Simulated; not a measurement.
# HfZn: the cost of one run

Program: an electronic-structure code. These are calculated values, not measurements.

## (1) The system as given

The structure is cubic, space group Pm-3m (No. 221). The conventional cell has a = 3.275 Å, b = 3.275 Å, c = 3.275 Å, α = 90.00°, β = 90.00°, γ = 90.00°. Around Hf (site symmetry m-3m) lie 8 Zn at 2.84 Å. Zn (site symmetry m-3m) is surrounded by 8 Hf at 2.84 Å.

As a file:

```
Hf Zn
1.0
     3.27510    0.00000    0.00000
     0.00000    3.27510    0.00000
     0.00000    0.00000    3.27510
Hf Zn
1 1
Cartesian
  1.6376 1.6376 1.6376
  0.0000 0.0000 0.0000
```

The structure comes from the Materials Project (structure only).

## (2) Another functional, on a distorted cell: LDA

Against the listed cell: strain xx, yy, zz, yz, xz, xy = -0.7, -0.7, -0.7, +0.0, +0.0, +0.0 %.

Contents of input.yaml:

```yaml
crystal:
  lattice:
    - [3.2530306334, 0.0, 0.0]
    - [0.0, 3.2530306334, 0.0]
    - [0.0, 0.0, 3.2530306334]
  atoms:
    - { symbol: Hf, position: [0.5, 0.5, 0.5] }
    - { symbol: Zn, position: [0.0, 0.0, 0.0] }
basis:
  ecutwfc: 420
kpoints:
  mp_grid: { grid: [12, 12, 12] }
hamiltonian:
  xc: lda
scf:
  occupations: { method: gaussian, width: 0.1 }
output:
  forces: true
  stress: true
  eigenvalues: true
```

What time and memory should one allow on 1 thread of an Arm CPU, shared host?

About 3.2 s, with a peak of 0.34 GiB.
